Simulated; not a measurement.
**CuO2: one candidate structure**

Where does CuO2 go from the start given, structure listed in a database for this formula (Cmcm, No. 63)?

Method: DFT r2SCAN, scalar-relativistic, plane waves, PAW.

## 1. The system as given

The structure is orthorhombic, space group Cmcm (No. 63). Conventional cell: a = 2.825 Å, b = 10.421 Å, c = 4.343 Å, α = 90.00°, β = 90.00°, γ = 90.00°. Around Cu (site symmetry m2m) lie 6 O at 1.86 to 2.22 Å. O (site symmetry m2m) is surrounded by 2 Cu at 1.86 Å. Around O (site symmetry m2m) lie 4 Cu at 1.90 to 2.22 Å.

As a file:

```xyz
6
Lattice="1.4126 -5.2107 0.0000 1.4126 5.2107 0.0000 0.0000 0.0000 4.3434" Properties=species:S:1:pos:R:3 pbc="T T T"
Cu    1.4126   -3.4677    1.0859
Cu    1.4126    3.4677    3.2576
O     1.4126    0.5366    1.0859
O     1.4126   -0.5366    3.2576
O     1.4126    3.0115    1.0859
O     1.4126   -3.0115    3.2576
```

## 2. A first look at the start

input.yaml

```yaml
crystal:
  lattice:
    - [1.412615, -5.210747, 0.0]
    - [1.412615, 5.210747, 0.0]
    - [0.0, 0.0, 4.343424]
  atoms:
    - { symbol: Cu, position: [0.832747, 0.167253, 0.25], spin: 1.0 }
    - { symbol: Cu, position: [0.167253, 0.832747, 0.75], spin: 1.0 }
    - { symbol: O, position: [0.448514, 0.551486, 0.25] }
    - { symbol: O, position: [0.551486, 0.448514, 0.75] }
    - { symbol: O, position: [0.21103, 0.78897, 0.25] }
    - { symbol: O, position: [0.78897, 0.21103, 0.75] }
basis:
  ecutwfc: 500
kpoints:
  mp_grid: { grid: [6, 6, 4] }
hamiltonian:
  xc: r2scan
scf:
  occupations: { method: gaussian, width: 0.1 }
  lower_state_search: "off"
output:
  forces: true
  stress: true
  eigenvalues: true
  populations: true
magnetization:
  spin_polarized: true
```

Launch:

```console
> dft run input.yaml --threads 1 --pin off --max-ram 3072MiB --backend cpu --events-out ev --progress --plain --runs-dir out
```

What it wrote, cut to the lines that bear on the results:

```text
[...]
this state was not tested for a lower state beside it, because the mixer in use, unlike msr1, does not test its closes by its own steps (another_mixer; see scf.mixing.algorithm and scf.lower_state_search)
SCF converged after 26 iterations
Magnetization: 2.0013 μB (32.0006 up, 29.9994 down)
Absolute magnetization: 2.1708 μB (∫|ρ↑−ρ↓|, with the PAW one-centre terms)
Spin contamination: 0.0408 ħ² per cell (⟨S²⟩ above its minimum at these occupations)
[...]
  atom   4  O      0.00000000    -0.49063044    -0.00000000
  atom   5  O      0.00000000    -0.72009829    -0.00000000
  atom   6  O      0.00000000     0.72009829     0.00000000
[...]
--- Stress (GPa, compression-positive) ---
      -11.919717       0.000000      -0.000000
        0.000000      -8.369805      -0.000000
       -0.000000      -0.000000      -2.264925
  P = ⅓ Tr σ = -7.5181 GPa (-75.181 kbar)
--- Band table (eV; the first three rows and the last of 78) ---
[...]
--- Löwdin populations: 6 sites ---
  site symbol       q [e]    m [muB]
     0     Cu     17.5721     0.1462
     1     Cu     17.5721     0.1462
     2      O      6.5223     0.5461
     3      O      6.5223     0.5461
     4      O      6.7392     0.3167
     5      O      6.7392     0.3167
  spilling = 0.005369 (of n_electrons = 62.000000)
```

It took 2.3 min on 1 thread of Arm Neoverse N1, shared host; peak memory 0.68 GiB.

By site:

```tsv
atom	moment in the atom's sphere (μB)	Löwdin electrons
Cu1	0.21	17.57
Cu2	0.21	17.57
O3	0.47	6.52
O4	0.47	6.52
O5	0.28	6.74
O6	0.28	6.74
```

The Löwdin counts miss 0.33 of the 62 electrons, which the atomic orbitals do not span, so they are no charges.

The probe gives pressure -7.5 GPa, largest force 0.72 eV/Å, gap on this mesh none (metal). With stress or forces this large, a rough relaxation on a coarse mesh goes ahead of the careful one.

(Part 1 of 3 ends here.)
